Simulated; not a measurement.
**LiHF2: scans of the energy surface**

The task, for LiHF2: see how energy and stress answer to the strain pattern (0, 0, 0, 0, 1, 0) and map the energy of atom 2 (H) over a plane.

Program: an electronic-structure code. Level of theory: DFT PBEsol, scalar-relativistic, plane waves, PAW. These are calculated values, not measurements.

### Step 1. The starting structure

The structure is trigonal, space group R-3m (No. 166). The conventional cell has a = 2.934 Å, b = 2.934 Å, c = 13.100 Å, α = 90.00°, β = 90.00°, γ = 120.00°. Li (site symmetry -3m) is surrounded by 6 F at 1.99 Å. Around H (site symmetry -3m) lie 2 F at 1.14 Å. Around F (site symmetry 3m) lie 1 H at 1.14 Å.

Structure file:

```
Li H F
1.0
     1.46698    0.84696    4.36669
    -1.46698    0.84696    4.36669
     0.00000   -1.69393    4.36669
Li H F
1 1 2
Direct
  0.00000 0.00000 0.00000
  0.50000 0.50000 0.50000
  0.41330 0.41330 0.41330
  0.58670 0.58670 0.58670
```

It goes back to an entry of the Materials Project, which need not be the stable form.

The cell is taken as given, not relaxed at this level.

### Step 2. The reference cell

The reference gives a free energy of -1823.3468 eV, pressure 2.15 GPa, largest force 0.073 eV/Å and gap on the mesh 8.30 eV. It was computed beforehand with the settings of the runs below.

### Step 3. The scan: energy and stress against strain

The cell is strained by ε times the Voigt pattern (0, 0, 0, 0, 1, 0) (xx, yy, zz, yz, xz, xy; engineering shear), with fractional coordinates fixed (clamped ions). The stress on the pattern is the sum of the stress components weighted by it, tension positive.

### Step 4. At ε = -0.1500

Input file input.yaml:

```yaml
crystal:
  lattice:
    - [1.1394819331, 0.8469633691, 4.256664955]
    - [-1.7944852417, 0.8469633691, 4.4767124932]
    - [-0.3275016543, -1.6939267382, 4.3666887241]
  atoms:
    - { symbol: Li, position: [0.0, 0.0, 0.0] }
    - { symbol: H, position: [0.5, 0.5, 0.5] }
    - { symbol: F, position: [0.41330188, 0.41330188, 0.41330188] }
    - { symbol: F, position: [0.58669812, 0.58669812, 0.58669812] }
basis:
  ecutwfc: 420
kpoints:
  mp_grid: { grid: [9, 9, 9] }
hamiltonian:
  xc: pbesol
scf:
  occupations: { method: gaussian, width: 0.05 }
output:
  forces: true
  stress: true
  eigenvalues: true
```

The log of the run, shortened:

```text
Warning: RAYON_NUM_THREADS=1 ignored (pool sized by the plan → 1); use --threads N
[...]
Pseudopotentials: kind: paw
Pseudopotential: Li, paw, valence charge 3, recommended cutoff 420 eV (normal), Li.paw
Pseudopotential: H, paw, valence charge 1, recommended cutoff 420 eV (normal), H.paw
Pseudopotential: F, paw, valence charge 7, recommended cutoff 420 eV (normal), F.paw
Functional definition: PBEsol
[...]
Crystal: 4 atoms, lattice volume = 32.370 Å³
Basis set: ecut = 420 eV, 627 PW (Γ), FFT grids on a1−a3, a2−a3, a1, exchange–correlation on 40×40×60 points (8 copies of the dense FFT grid, shifted against one another)
Bands: 13, of which v1, the nominal top of the filled ones, is band 9 counted from 1 (8 counted from 0)
Symmetry: 2 space group operations
Space group: P-1 (ITA 2), of the structure as read, at distance tolerance 3.2e-5 Å
k-points: 365 of 729
[...]
SCF iter   1: F=—  HF=-1823.294965 eV  |F-HF|=—  |Δ(HF+E_count)|=         —  Δρ=1.25e-2  dr2=2.93e-2  ethr=1.77e-3  ⟨swp⟩=5.5  Hψ=24328  notcnv=0
[...]
SCF iter   6: F=-1823.286342 eV  HF=-1823.286342 eV  |F-HF|=8.84e-10  |Δ(HF+E_count)|=   6.63e-7  Δρ=3.10e-6  dr2=2.16e-9  ethr=5.56e-10  ⟨swp⟩=5.0  Hψ=20754  notcnv=0
[...]
SCF converged after 6 iterations
Free energy (F): -1823.286342 eV
[...]
E sigma→0 (E₀):  -1823.286342 eV
Fermi energy:    3.435396 eV
[...]
--- Forces (eV/Å), atoms counted from 1 ---
  atom   1  Li     0.00000000     0.00000000     0.00000000
  atom   2  H      0.00000000     0.00000000     0.00000000
  atom   3  F      0.31358463    -0.01847251     0.16115104
  atom   4  F     -0.31358463     0.01847251    -0.16115104
[...]
--- Stress (GPa, compression-positive) ---
        3.175130      -0.345893       3.924428
       -0.345906       2.524466      -0.273556
        3.924422      -0.273548       3.133210
  P = ⅓ Tr σ = 2.9443 GPa (29.443 kbar)
--- Band table (eV; the first three rows and the last of 365) ---
  k-point 0: bands = ["-40.5903", "-21.8087", "-20.3052", "-6.5575", "-1.3838", "-1.0942", "-1.0513", "-0.9902", "-0.9677", "7.5191", "12.2790", "16.3161", "17.8959"]
[...]
```

Wall time 8.3 s (1 thread of an Arm CPU, shared host); peak memory 0.39 GiB.

### Step 5. At ε = 0.1125

input.yaml, as its differences from that of step 4:

```diff
@@ -2,5 +2,5 @@
   lattice:
-    - [1.1394819331, 0.8469633691, 4.256664955]
-    - [-1.7944852417, 0.8469633691, 4.4767124932]
-    - [-0.3275016543, -1.6939267382, 4.3666887241]
+    - [1.7126098281, 0.8469633691, 4.4492065509]
+    - [-1.2213573467, 0.8469633691, 4.2841708973]
+    - [0.2456262407, -1.6939267382, 4.3666887241]
   atoms:
```

The log of the run, shortened:

```text
[...]
SCF converged after 6 iterations
Free energy (F): -1823.313535 eV
[...]
E sigma→0 (E₀):  -1823.313535 eV
Fermi energy:    3.402088 eV
[...]
--- Forces (eV/Å), atoms counted from 1 ---
  atom   1  Li     0.00000000     0.00000000     0.00000000
  atom   2  H      0.00000000     0.00000000     0.00000000
  atom   3  F     -0.22977616    -0.01016874     0.05851767
  atom   4  F      0.22977616     0.01016874    -0.05851767
[...]
--- Stress (GPa, compression-positive) ---
        2.646049       0.211434      -2.842026
        0.211444       2.280769      -0.153807
       -2.842019      -0.153799       2.839907
  P = ⅓ Tr σ = 2.5889 GPa (25.889 kbar)
--- Band table (eV; the first three rows and the last of 365) ---
  k-point 0: bands = ["-40.6182", "-21.8276", "-20.3291", "-6.5875", "-1.3516", "-1.1178", "-1.0463", "-1.0336", "-1.0045", "7.4991", "12.2584", "16.2835", "17.8343"]
[...]
```

Wall time 8.3 s (1 thread of an Arm CPU, shared host); peak memory 0.39 GiB.

### Step 6. At ε = -0.0750

input.yaml, as its differences from that of step 5:

```diff
@@ -2,5 +2,5 @@
   lattice:
-    - [1.7126098281, 0.8469633691, 4.4492065509]
-    - [-1.2213573467, 0.8469633691, 4.2841708973]
-    - [0.2456262407, -1.6939267382, 4.3666887241]
+    - [1.3032327603, 0.8469633691, 4.3116768396]
+    - [-1.6307344146, 0.8469633691, 4.4217006086]
+    - [-0.1637508272, -1.6939267382, 4.3666887241]
   atoms:
```

The log of the run, shortened:

```text
Warning: RAYON_NUM_THREADS=1 ignored (pool sized by the plan → 1); use --threads N
[...]
Pseudopotentials: kind: paw
Pseudopotential: Li, paw, valence charge 3, recommended cutoff 420 eV (normal), Li.paw
Pseudopotential: H, paw, valence charge 1, recommended cutoff 420 eV (normal), H.paw
Pseudopotential: F, paw, valence charge 7, recommended cutoff 420 eV (normal), F.paw
Functional definition: PBEsol
[...]
Crystal: 4 atoms, lattice volume = 32.507 Å³
Basis set: ecut = 420 eV, 623 PW (Γ), FFT grids on a1−a3, a2−a3, a1, exchange–correlation on 40×40×64 points (8 copies of the dense FFT grid, shifted against one another)
Bands: 13, of which v1, the nominal top of the filled ones, is band 9 counted from 1 (8 counted from 0)
Symmetry: 2 space group operations
Space group: P-1 (ITA 2), of the structure as read, at distance tolerance 3.2e-5 Å
k-points: 365 of 729
[...]
SCF iter   6: F=-1823.332259 eV  HF=-1823.332259 eV  |F-HF|=8.58e-10  |Δ(HF+E_count)|=   6.86e-7  Δρ=2.67e-6  dr2=1.91e-9  ethr=5.56e-10  ⟨swp⟩=5.1  Hψ=20836  notcnv=0
[...]
SCF converged after 6 iterations
Free energy (F): -1823.332259 eV
[...]
E sigma→0 (E₀):  -1823.332259 eV
Fermi energy:    3.372076 eV
[...]
--- Forces (eV/Å), atoms counted from 1 ---
  atom   1  Li     0.00000000     0.00000000     0.00000000
  atom   2  H      0.00000000     0.00000000     0.00000000
  atom   3  F      0.15061404    -0.00444768    -0.01459073
  atom   4  F     -0.15061404     0.00444768     0.01459073
[...]
--- Stress (GPa, compression-positive) ---
        2.276439      -0.118091       1.846403
       -0.118097       2.114559      -0.067951
        1.846395      -0.067945       2.637638
  P = ⅓ Tr σ = 2.3429 GPa (23.429 kbar)
--- Band table (eV; the first three rows and the last of 365) ---
  k-point 0: bands = ["-40.6382", "-21.8410", "-20.3459", "-6.6090", "-1.3155", "-1.1469", "-1.0806", "-1.0414", "-1.0157", "7.4847", "12.2436", "16.2601", "17.7898"]
[...]
```

It took 8.4 s on 1 thread of an Arm CPU, shared host; peak memory 0.4 GiB.

### Step 7. Point ε = 0.0375

input.yaml, as its differences from that of step 6:

```diff
@@ -2,5 +2,5 @@
   lattice:
-    - [1.3032327603, 0.8469633691, 4.3116768396]
-    - [-1.6307344146, 0.8469633691, 4.4217006086]
-    - [-0.1637508272, -1.6939267382, 4.3666887241]
+    - [1.548859001, 0.8469633691, 4.3941946664]
+    - [-1.3851081738, 0.8469633691, 4.3391827818]
+    - [0.0818754136, -1.6939267382, 4.3666887241]
   atoms:
```

The log of the run, shortened:

```text
[...]
SCF converged after 6 iterations
Free energy (F): -1823.343226 eV
[...]
E sigma→0 (E₀):  -1823.343226 eV
Fermi energy:    3.345127 eV
[...]
--- Forces (eV/Å), atoms counted from 1 ---
  atom   1  Li     0.00000000     0.00000000     0.00000000
  atom   2  H      0.00000000     0.00000000     0.00000000
  atom   3  F     -0.07455356    -0.00110695    -0.05832270
  atom   4  F      0.07455356     0.00110695     0.05832270
[...]
--- Stress (GPa, compression-positive) ---
        2.058185       0.052219      -0.908742
        0.052222       2.017789      -0.016652
       -0.908738      -0.016649       2.518133
  P = ⅓ Tr σ = 2.1980 GPa (21.980 kbar)
--- Band table (eV; the first three rows and the last of 365) ---
  k-point 0: bands = ["-40.6503", "-21.8491", "-20.3560", "-6.6219", "-1.2760", "-1.1879", "-1.1034", "-1.0364", "-1.0243", "7.4761", "12.2347", "16.2458", "17.7625"]
[...]
```

Wall time 8.2 s (1 thread of an Arm CPU, shared host); peak memory 0.39 GiB.

### Step 8. ε = 0.1312

input.yaml, as its differences from that of step 7:

```diff
@@ -2,5 +2,5 @@
   lattice:
-    - [1.548859001, 0.8469633691, 4.3941946664]
-    - [-1.3851081738, 0.8469633691, 4.3391827818]
-    - [0.0818754136, -1.6939267382, 4.3666887241]
+    - [1.7534383677, 0.8469633691, 4.4629228474]
+    - [-1.1805288071, 0.8469633691, 4.2704546008]
+    - [0.2864547803, -1.6939267382, 4.3666887241]
   atoms:
```

The log of the run, shortened:

```text
[...]
SCF converged after 6 iterations
Free energy (F): -1823.301075 eV
[...]
E sigma→0 (E₀):  -1823.301075 eV
Fermi energy:    3.418269 eV
[...]
--- Forces (eV/Å), atoms counted from 1 ---
  atom   1  Li     0.00000000     0.00000000     0.00000000
  atom   2  H      0.00000000     0.00000000     0.00000000
  atom   3  F     -0.27089977    -0.01396734     0.10600807
  atom   4  F      0.27089977     0.01396734    -0.10600807
[...]
--- Stress (GPa, compression-positive) ---
        2.889341       0.272603      -3.368865
        0.272615       2.392345      -0.209293
       -3.368858      -0.209285       2.974436
  P = ⅓ Tr σ = 2.7520 GPa (27.520 kbar)
--- Band table (eV; the first three rows and the last of 365) ---
  k-point 0: bands = ["-40.6053", "-21.8188", "-20.3181", "-6.5735", "-1.3680", "-1.1058", "-1.0486", "-1.0025", "-0.9977", "7.5083", "12.2679", "16.2987", "17.8629"]
[...]
```

Wall time 8.1 s (1 thread of an Arm CPU, shared host); peak memory 0.39 GiB.

### Step 9. ε = 0.0937

input.yaml, as its differences from that of step 8:

```diff
@@ -2,5 +2,5 @@
   lattice:
-    - [1.7534383677, 0.8469633691, 4.4629228474]
-    - [-1.1805288071, 0.8469633691, 4.2704546008]
-    - [0.2864547803, -1.6939267382, 4.3666887241]
+    - [1.6715629541, 0.8469633691, 4.4354169052]
+    - [-1.2624042207, 0.8469633691, 4.297960543]
+    - [0.2045793667, -1.6939267382, 4.3666887241]
   atoms:
```

The log of the run, shortened:

```text
Warning: RAYON_NUM_THREADS=1 ignored (pool sized by the plan → 1); use --threads N
[...]
Pseudopotentials: kind: paw
Pseudopotential: Li, paw, valence charge 3, recommended cutoff 420 eV (normal), Li.paw
Pseudopotential: H, paw, valence charge 1, recommended cutoff 420 eV (normal), H.paw
Pseudopotential: F, paw, valence charge 7, recommended cutoff 420 eV (normal), F.paw
Functional definition: PBEsol
[...]
Crystal: 4 atoms, lattice volume = 32.482 Å³
Basis set: ecut = 420 eV, 623 PW (Γ), FFT grids on a1−a3, a2−a3, a2, exchange–correlation on 40×40×64 points (8 copies of the dense FFT grid, shifted against one another)
Bands: 13, of which v1, the nominal top of the filled ones, is band 9 counted from 1 (8 counted from 0)
Symmetry: 2 space group operations
Space group: P-1 (ITA 2), of the structure as read, at distance tolerance 3.2e-5 Å
k-points: 365 of 729
[...]
SCF iter   6: F=-1823.323940 eV  HF=-1823.323940 eV  |F-HF|=8.47e-10  |Δ(HF+E_count)|=   6.79e-7  Δρ=2.71e-6  dr2=1.90e-9  ethr=5.56e-10  ⟨swp⟩=5.1  Hψ=20800  notcnv=0
[...]
SCF converged after 6 iterations
Free energy (F): -1823.323940 eV
[...]
E sigma→0 (E₀):  -1823.323940 eV
Fermi energy:    3.386612 eV
[...]
--- Forces (eV/Å), atoms counted from 1 ---
  atom   1  Li     0.00000000     0.00000000     0.00000000
  atom   2  H      0.00000000     0.00000000     0.00000000
  atom   3  F     -0.18960937    -0.00698924     0.01822409
  atom   4  F      0.18960937     0.00698924    -0.01822409
[...]
--- Stress (GPa, compression-positive) ---
        2.441314       0.160415      -2.333643
        0.160423       2.188694      -0.106913
       -2.333635      -0.106906       2.726915
  P = ⅓ Tr σ = 2.4523 GPa (24.523 kbar)
--- Band table (eV; the first three rows and the last of 365) ---
  k-point 0: bands = ["-40.6293", "-21.8350", "-20.3384", "-6.5993", "-1.3339", "-1.1311", "-1.0600", "-1.0438", "-1.0105", "7.4911", "12.2502", "16.2704", "17.8096"]
[...]
```

Run time: 8.2 s. Hardware: 1 thread of an Arm CPU, shared host; peak memory 0.4 GiB.

### Step 10. Point ε = 0.0562

input.yaml, as its differences from that of step 9:

```diff
@@ -2,5 +2,5 @@
   lattice:
-    - [1.6715629541, 0.8469633691, 4.4354169052]
-    - [-1.2624042207, 0.8469633691, 4.297960543]
-    - [0.2045793667, -1.6939267382, 4.3666887241]
+    - [1.5896875406, 0.8469633691, 4.4079109629]
+    - [-1.3442796343, 0.8469633691, 4.3254664853]
+    - [0.1227039531, -1.6939267382, 4.3666887241]
   atoms:
```

The log of the run, shortened:

```text
Warning: RAYON_NUM_THREADS=1 ignored (pool sized by the plan → 1); use --threads N
[...]
Pseudopotentials: kind: paw
Pseudopotential: Li, paw, valence charge 3, recommended cutoff 420 eV (normal), Li.paw
Pseudopotential: H, paw, valence charge 1, recommended cutoff 420 eV (normal), H.paw
Pseudopotential: F, paw, valence charge 7, recommended cutoff 420 eV (normal), F.paw
Functional definition: PBEsol
[...]
Crystal: 4 atoms, lattice volume = 32.527 Å³
Basis set: ecut = 420 eV, 627 PW (Γ), FFT grids on a1−a3, a2−a3, a2, exchange–correlation on 40×40×64 points (8 copies of the dense FFT grid, shifted against one another)
Bands: 13, of which v1, the nominal top of the filled ones, is band 9 counted from 1 (8 counted from 0)
Symmetry: 2 space group operations
Space group: P-1 (ITA 2), of the structure as read, at distance tolerance 3.2e-5 Å
k-points: 365 of 729
[...]
SCF iter   6: F=-1823.338690 eV  HF=-1823.338690 eV  |F-HF|=8.98e-10  |Δ(HF+E_count)|=   6.87e-7  Δρ=2.57e-6  dr2=1.77e-9  ethr=5.56e-10  ⟨swp⟩=5.1  Hψ=20799  notcnv=0
[...]
SCF converged after 6 iterations
Free energy (F): -1823.338690 eV
[...]
E sigma→0 (E₀):  -1823.338690 eV
Fermi energy:    3.358188 eV
[...]
--- Forces (eV/Å), atoms counted from 1 ---
  atom   1  Li     0.00000000     0.00000000     0.00000000
  atom   2  H      0.00000000     0.00000000     0.00000000
  atom   3  F     -0.11219296    -0.00247416    -0.04014934
  atom   4  F      0.11219296     0.00247416     0.04014934
[...]
--- Stress (GPa, compression-positive) ---
        2.148337       0.082552      -1.371401
        0.082557       2.057585      -0.038028
       -1.371395      -0.038024       2.566608
  P = ⅓ Tr σ = 2.2575 GPa (22.575 kbar)
--- Band table (eV; the first three rows and the last of 365) ---
  k-point 0: bands = ["-40.6453", "-21.8458", "-20.3518", "-6.6166", "-1.2963", "-1.1663", "-1.0948", "-1.0389", "-1.0203", "7.4797", "12.2384", "16.2517", "17.7739"]
[...]
```

Run time: 8 s. Hardware: 1 thread of an Arm CPU, shared host; peak memory 0.4 GiB.

### Step 11. All points together

Collected from the runs (energy zero: the undisturbed cell):

```csv
ε,ΔE (meV/atom),stress on the pattern (GPa),pressure (GPa),gap on the mesh (eV)
-0.1500,15.1,-3.92,2.9,8.17
-0.0750,3.6,-1.85,2.3,8.23
0.0000,0.0,0.00,2.2,8.30
0.0375,0.9,0.91,2.2,8.26
0.0562,2.0,1.37,2.3,8.24
0.0937,5.7,2.33,2.5,8.21
0.1125,8.3,2.84,2.6,8.19
0.1312,11.4,3.37,2.8,8.18
```

Not run, since symmetry makes them alike: 0.1500 repeats -0.1500, -0.1125 repeats 0.1125, 0.0750 repeats -0.0750, -0.0375 repeats 0.0375. Energy, pressure and gap are the same there.

### Step 12. Next: an energy map of one atom

Atom 2 (H) is moved by p along (0.000, 1.000, 0.000) and q along (0.000, 0.000, 1.000) (Å), all else fixed; its images in the other cells move with it. Points alike by symmetry are run once.

### Step 13. p = -0.600, q = -0.600

Input file input.yaml:

```yaml
crystal:
  lattice:
    - [1.4669835874, 0.8469633691, 4.3666887241]
    - [-1.4669835874, 0.8469633691, 4.3666887241]
    - [0.0, -1.6939267382, 4.3666887241]
  atoms:
    - { symbol: Li, position: [0.0, 0.0, 0.0] }
    - { symbol: H, position: [0.336129844, 0.336129844, 0.6903364259] }
    - { symbol: F, position: [0.41330188, 0.41330188, 0.41330188] }
    - { symbol: F, position: [0.58669812, 0.58669812, 0.58669812] }
basis:
  ecutwfc: 420
kpoints:
  mp_grid: { grid: [9, 9, 9] }
hamiltonian:
  xc: pbesol
scf:
  occupations: { method: gaussian, width: 0.05 }
output:
  forces: true
  stress: true
  eigenvalues: true
```

The log of the run, shortened:

```text
Warning: RAYON_NUM_THREADS=1 ignored (pool sized by the plan → 1); use --threads N
[...]
Pseudopotentials: kind: paw
Pseudopotential: Li, paw, valence charge 3, recommended cutoff 420 eV (normal), Li.paw
Pseudopotential: H, paw, valence charge 1, recommended cutoff 420 eV (normal), H.paw
Pseudopotential: F, paw, valence charge 7, recommended cutoff 420 eV (normal), F.paw
Functional definition: PBEsol
[...]
Crystal: 4 atoms, lattice volume = 32.553 Å³
Basis set: ecut = 420 eV, 645 PW (Γ), FFT grids on a1−a3, a2−a3, a3, exchange–correlation on 40×40×64 points (8 copies of the dense FFT grid, shifted against one another)
Bands: 13, of which v1, the nominal top of the filled ones, is band 9 counted from 1 (8 counted from 0)
Symmetry: 2 space group operations
Space group: Cm (ITA 8), of the structure as read, at distance tolerance 3.2e-5 Å
k-points: 205 of 729 (time reversal used)
[...]
SCF iter   7: F=-1821.054170 eV  HF=-1821.054170 eV  |F-HF|=4.00e-9  |Δ(HF+E_count)|=   1.30e-8  Δρ=4.00e-6  dr2=2.01e-9  ethr=5.56e-10  ⟨swp⟩=5.0  Hψ=11667  notcnv=0
[...]
SCF converged after 7 iterations
Free energy (F): -1821.054170 eV
[...]
E sigma→0 (E₀):  -1821.054170 eV
Fermi energy:    3.918263 eV
[...]
--- Forces (eV/Å), atoms counted from 1 ---
  atom   1  Li     0.00000000    -0.28796100    -2.33888729
  atom   2  H      0.00000000    -8.16808161    10.04283192
  atom   3  F      0.00000000     8.76635993    -9.01407679
  atom   4  F      0.00000000    -0.31025191     1.31013075
[...]
--- Stress (GPa, compression-positive) ---
        3.292215       0.000000       0.000000
        0.000000      27.595794     -22.228209
        0.000000     -22.228218      30.644632
  P = ⅓ Tr σ = 20.5109 GPa (205.109 kbar)
--- Band table (eV; the first three rows and the last of 205) ---
  k-point 0: bands = ["-40.8608", "-25.6071", "-18.1281", "-8.4224", "-4.3861", "-3.8650", "0.5426", "1.2323", "1.2705", "6.5468", "12.1479", "15.8565", "18.6648"]
[...]
```

It took 8.5 s on 1 thread of an Arm CPU, shared host; peak memory 0.36 GiB.

### Step 14. p = -0.600, q = 0.000

input.yaml, as its differences from that of step 13:

```diff
@@ -7,3 +7,3 @@
     - { symbol: Li, position: [0.0, 0.0, 0.0] }
-    - { symbol: H, position: [0.336129844, 0.336129844, 0.6903364259] }
+    - { symbol: H, position: [0.3819311394, 0.3819311394, 0.7361377213] }
     - { symbol: F, position: [0.41330188, 0.41330188, 0.41330188] }
```

The log of the run, shortened:

```text
[...]
SCF converged after 7 iterations
Free energy (F): -1822.417789 eV
[...]
E sigma→0 (E₀):  -1822.417789 eV
Fermi energy:    2.944117 eV
[...]
--- Forces (eV/Å), atoms counted from 1 ---
  atom   1  Li     0.00000000     0.00449445    -0.02988009
  atom   2  H      0.00000000     3.18894809     0.02394564
  atom   3  F      0.00000000    -1.55770740     0.87960191
  atom   4  F      0.00000000    -1.63576227    -0.87371845
[...]
--- Stress (GPa, compression-positive) ---
        1.504724       0.000000       0.000000
        0.000000      -9.364930       0.866375
        0.000000       0.866378      -5.746393
  P = ⅓ Tr σ = -4.5355 GPa (-45.355 kbar)
--- Band table (eV; the first three rows and the last of 205) ---
  k-point 0: bands = ["-40.5738", "-21.2339", "-20.0086", "-5.6587", "-1.2381", "-1.2267", "-0.9421", "-0.7851", "-0.2054", "6.0937", "12.1031", "14.5750", "17.8555"]
[...]
```

Run time: 8 s. Hardware: 1 thread of an Arm CPU, shared host; peak memory 0.36 GiB.

[end of part 1 of 2]
